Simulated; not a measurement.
# TiRh: stress in a strained cell

TiRh is deformed so: zz strain of +1 %. What stress and forces result, by LAPW, PAW and all-electron datasets made for the crystal?

Program: an electronic-structure code. Level of theory: DFT PBEsol, scalar-relativistic. These are calculated values, not measurements.

### 1 The starting structure

Symmetry: P4/mmm, No. 123, tetragonal system. Conventional cell: a = 2.988 Å, b = 2.988 Å, c = 3.350 Å, α = 90.00°, β = 90.00°, γ = 90.00°. Ti (site symmetry 4/mmm) is surrounded by 8 Rh at 2.70 Å and 4 Ti at 2.99 Å. Around Rh (site symmetry 4/mmm) lie 8 Ti at 2.70 Å and 4 Rh at 2.99 Å.

As a file:

```
Ti Rh
1.0
     2.98800    0.00000    0.00000
     0.00000    2.98800    0.00000
     0.00000    0.00000    3.35000
Ti Rh
1 1
Direct
  0.50000 0.50000 0.50000
  0.00000 0.00000 0.00000
```

Atoms are numbered in the order of the input: Ti1, Rh2.

### 2 The deformed structure

Space group P4/mmm before, P4/mmm after.

### 3 LAPW, all electrons

input.yaml

```yaml
crystal:
  lattice:
    - [2.988, 0.0, 0.0]
    - [0.0, 2.988, 0.0]
    - [0.0, 0.0, 3.3835]
  atoms:
    - { symbol: Ti, position: [0.5, 0.5, 0.5] }
    - { symbol: Rh, position: [0.0, 0.0, 0.0] }
kpoints:
  mp_grid: { grid: [11, 11, 10] }
  band_path:
    path:
      - [0.0, 0.0, 0.0]
      - [0.0, 0.5, 0.0]
      - [0.5, 0.5, 0.0]
      - [0.0, 0.0, 0.0]
      - [0.0, 0.0, 0.5]
      - [0.0, 0.5, 0.5]
      - [0.5, 0.5, 0.5]
      - [0.0, 0.0, 0.5]
      - [0.0, 0.5, 0.0]
    npoints: 5
scf:
  occupations: { method: fermi_dirac, width: 0.05 }
hamiltonian:
  xc: pbesol
  pseudopotentials: { kind: all_electron, lapw: { basis_error: 0.001 } }
output:
  forces: true
  stress: true
  eigenvalues: true
```

Started as:

```
$ dft run input.yaml --threads 1 --pin off --max-ram 3072MiB --backend cpu --events-out ev --progress --plain --runs-dir out
```

The program printed, shortened:

```text
LAPW: plane waves up to 8.280 Å⁻¹, error target 1.0e-3 eV per atom; small_component_spin mean_spin; Ti in spheres of 1.326 Å, 12 of its electrons in bands, Dirac shells []; Rh in spheres of 1.380 Å, 27 of its electrons in bands, Dirac shells []
[...]
Pseudopotentials: kind: all_electron
Pseudopotential: Ti, LAPW, valence charge 12, Koelling and Harmon's equation, gaussian nucleus
Pseudopotential: Rh, LAPW, valence charge 27, Koelling and Harmon's equation, gaussian nucleus
Functional definition: PBEsol
[...]
Crystal: 2 atoms, lattice volume = 30.208 Å³
Basis set: ecut = 261.2093435933573 eV, 277 PW (Γ), exchange–correlation at level 2
Bands: 24, of which v1, the nominal top of the filled ones, is band 20 counted from 1 (19 counted from 0)
Symmetry: 16 space group operations
Space group: P4/mmm (ITA 123), of the structure as read, at distance tolerance 3.1e-5 Å
k-points: 126 of 1210
[...]
SCF iter   1: F=—  HF=-153333.344704 eV  |F-HF|=—  |Δ(HF+E_count)|=         —  Δρ=5.29e-2  dr2=9.85e-1  ethr=2.52e-3  ⟨swp⟩=2.0  Hψ=20419  notcnv=0
[...]
the basis was enlarged: its passes take 628.7 KiB over the memory plan, 1 of 1 planned eigensolver slots
[...]
SCF iter  12: F=-153332.212966 eV  HF=-153332.212966 eV  |F-HF|=3.11e-8  |Δ(HF+E_count)|=   1.08e-7  Δρ=5.27e-6  dr2=1.79e-8  ethr=1.22e-9  ⟨swp⟩=2.0  Hψ=9111  notcnv=0
[...]
NSCF: frozen V_eff on 41 k-points
SCF converged after 12 iterations
Free energy (F): -153332.212966 eV
[...]
E sigma→0 (E₀):  -153332.203575 eV
Entropy (-TS):   -0.018782 eV (-9.391 meV/atom)
Fermi energy:    19.313737 eV
[...]
--- Forces (eV/Å), atoms counted from 1 ---
  atom   1  Ti    -0.00000000     0.00000000     0.00000000
  atom   2  Rh     0.00000000    -0.00000000     0.00000000
[...]
--- Stress (GPa, compression-positive) ---
       -9.068639       0.000000       0.000000
        0.000000      -9.068639       0.000000
        0.000000       0.000000      -7.479590
  P = ⅓ Tr σ = -8.5390 GPa (-85.390 kbar)
--- Band table (eV; the first three rows and the last of 126) ---
  k-point 0: bands = ["-277.6847", "-277.6784", "-277.6661", "-277.6661", "-277.6390", "-59.4253", "-37.9037", "-27.3162", "-27.2836", "-27.2836", "-14.2074", "-14.0993", "-14.0993", "11.9205", "14.1971", "14.3317", "16.9245", "16.9245", "17.6409", "19.5982", "20.5438", "21.8241", [...]
[...]
```

Run time: 23 s. Hardware: 1 thread of Intel Xeon Platinum 8488C (Sapphire Rapids), shared host; peak memory 0.53 GiB.

Read from it: pressure -8.54 GPa; no gap.

### 4 PAW on the default files

input.yaml

```yaml
crystal:
  lattice:
    - [2.988, 0.0, 0.0]
    - [0.0, 2.988, 0.0]
    - [0.0, 0.0, 3.3835]
  atoms:
    - { symbol: Ti, position: [0.5, 0.5, 0.5] }
    - { symbol: Rh, position: [0.0, 0.0, 0.0] }
kpoints:
  mp_grid: { grid: [11, 11, 10] }
scf:
  occupations: { method: fermi_dirac, width: 0.05 }
hamiltonian:
  xc: pbesol
  pseudopotentials: { kind: paw }
output:
  forces: true
  stress: true
  eigenvalues: true
  efg: { contact_densities: true }
```

Started as:

```
$ dft run input.yaml --threads 1 --pin off --max-ram 3072MiB --backend cpu --events-out ev --progress --plain --runs-dir out
```

The program printed, shortened:

```text
Rh: output.efg is read without spin–orbit coupling, which moves field gradients at and beside such atoms by some per cent and up to a factor of two; PAW files take it under magnetization.noncollinear and magnetization.spin_orbit
[...]
Pseudopotentials: kind: paw
Pseudopotential: Ti, paw, valence charge 12, recommended cutoff 420 eV (normal)
Pseudopotential: Rh, paw, valence charge 17, recommended cutoff 420 eV (normal)
[... 1 set-up line as earlier in the session ...]
[...]
Crystal: 2 atoms, lattice volume = 30.208 Å³
Basis set: ecut = 420 eV, 575 PW (Γ), exchange–correlation on 40×40×48 points (8 copies of the dense FFT grid, shifted against one another)
Bands: 19, of which v1, the nominal top of the filled ones, is band 15 counted from 1 (14 counted from 0)
[... 2 set-up lines as earlier in the session ...]
k-points: 126 of 1210
[...]
  atom   1  Ti     0.00000000     0.00000000     0.00000000
  atom   2  Rh     0.00000000     0.00000000     0.00000000
[...]
--- Stress (GPa, compression-positive) ---
       -9.055619       0.000000       0.000000
        0.000000      -9.055619       0.000000
        0.000000       0.000000      -7.479866
  P = ⅓ Tr σ = -8.5304 GPa (-85.304 kbar)
--- PAW observables at the nuclei: V_zz in 10²¹ V/m², potentials from the cell's mean, atoms counted from 1 ---
  atom   1  Ti V_zz =    -0.419132   η = 0.0000   by run symmetry: allowed
            electrostatic potential = -2535.986302 V   contact ρ = 56644.736503 e/Å³
  atom   2  Rh V_zz =    +2.092713   η = 0.0000   by run symmetry: allowed
            electrostatic potential = -7024.313119 V   contact ρ = 788692.523803 e/Å³
--- Band table (eV; the first three rows and the last of 126) ---
  k-point 0: bands = ["-60.6590", "-39.1368", "-28.5551", "-28.5225", "-28.5225", "-15.4389", "-15.3305", "-15.3305", "10.6864", "12.9646", "13.0995", "15.6908", "15.6908", "16.4067", "18.3632", "19.3089", "20.5900", "20.6988", "20.6988"]
[...]
```

Wall time 3.8 s (1 thread of Intel Xeon Platinum 8488C (Sapphire Rapids), shared host); peak memory 0.46 GiB.

Result: pressure -8.53 GPa; no gap; Vzz Ti1 -0.42 (η = 0.00), Rh2 2.09 (η = 0.00) (10²¹ V/m²).

### 5 Datasets made for this crystal

input.yaml, as its differences from that of step 4:

```diff
@@ -14,3 +14,3 @@
   xc: pbesol
-  pseudopotentials: { kind: paw }
+  pseudopotentials: { kind: all_electron, datasets: crystal }
 output:
```

Started as:

```
$ dft run input.yaml --threads 1 --pin off --max-ram 3072MiB --backend cpu --events-out ev --progress --plain --runs-dir out
```

The program printed, shortened:

```text
[...]
band count auto-derived: 13 (N_el = 13.0; filled up to band 7; 11 by the electrons, moments and atoms)
Rh: output.efg is read without spin–orbit coupling, which moves field gradients at and beside such atoms by some per cent and up to a factor of two; PAW files take it under magnetization.noncollinear and magnetization.spin_orbit
[...]
[... 1 set-up line as earlier in the session ...]
Pseudopotential: Ti, paw, valence charge 12, recommended cutoff 280 eV (normal), Koelling and Harmon's equation, gaussian nucleus
Pseudopotential: Rh, paw, valence charge 17, recommended cutoff 280 eV (normal), Koelling and Harmon's equation, gaussian nucleus
[... 1 set-up line as earlier in the session ...]
[...]
Crystal: 2 atoms, lattice volume = 30.208 Å³
Basis set: ecut = 280 eV, 313 PW (Γ), exchange–correlation on 36×36×40 points (8 copies of the dense FFT grid, shifted against one another)
[...]
  atom   1  Ti    -0.00000000    -0.00000000     0.00000000
  atom   2  Rh    -0.00000000    -0.00000000     0.00000000
[...]
--- Stress (GPa, compression-positive) ---
       -9.065954       0.000000       0.000000
        0.000000      -9.065954       0.000000
        0.000000       0.000000      -7.476814
  P = ⅓ Tr σ = -8.5362 GPa (-85.362 kbar)
  It holds what live shells' own plane waves past their cutoff add
--- PAW observables at the nuclei: V_zz in 10²¹ V/m², potentials from the cell's mean, atoms counted from 1 ---
  atom   1  Ti V_zz =    -0.378888   η = 0.0000   by run symmetry: allowed
            electrostatic potential = -2534.508312 V   contact ρ = 56691.675384 e/Å³
  atom   2  Rh V_zz =    +2.120587   η = 0.0000   by run symmetry: allowed
            electrostatic potential = -7022.469920 V   contact ρ = 788714.515453 e/Å³
--- Band table (eV; the first three rows and the last of 126) ---
  k-point 0: bands = ["11.9205", "14.1971", "14.3317", "16.9246", "16.9246", "17.6409", "19.5981", "20.5438", "21.8240", "21.9330", "21.9330"]
[...]
```

Run time: 12 s. Hardware: 1 thread of Intel Xeon Platinum 8488C (Sapphire Rapids), shared host; peak memory 0.59 GiB.

In short: pressure -8.54 GPa; no gap; Vzz Ti1 -0.38 (η = 0.00), Rh2 2.12 (η = 0.00) (10²¹ V/m²).

### 6 Side by side

Stress (GPa, compression positive):

| method | xx | yy | zz | yz | xz | xy |
| --- | --- | --- | --- | --- | --- | --- |
| LAPW | -9.07 | -9.07 | -7.48 | 0.00 | 0.00 | 0.00 |
| PAW | -9.06 | -9.06 | -7.48 | 0.00 | 0.00 | 0.00 |
| crystal datasets | -9.07 | -9.07 | -7.48 | 0.00 | 0.00 | 0.00 |

| method | pressure (GPa) | Vzz Ti1 (10²¹ V/m²) | Vzz Rh2 (10²¹ V/m²) | SCF cycles, all passes |
| --- | --- | --- | --- | --- |
| LAPW | -8.54 | – | – | 12 |
| PAW | -8.53 | -0.42 | 2.09 | 6 |
| crystal datasets | -8.54 | -0.38 | 2.12 | 11 |

### 7 Summary of results

| quantity | value |
| --- | --- |
| pressure | LAPW -8.54, PAW -8.53, crystal datasets -8.54 GPa |
| largest shear or deviatoric stress (LAPW) | 1.06 GPa |

**Reading.** The largest part of the stress beyond the pressure is 1.06 GPa in size, in the zz component; the atoms are carried along and not relaxed. No run of the undeformed cell stands beside it, so the pressure holds what the given cell had before the change. PAW: stress within 0.01 GPa of LAPW. Crystal datasets: stress within 0.01 GPa of LAPW.
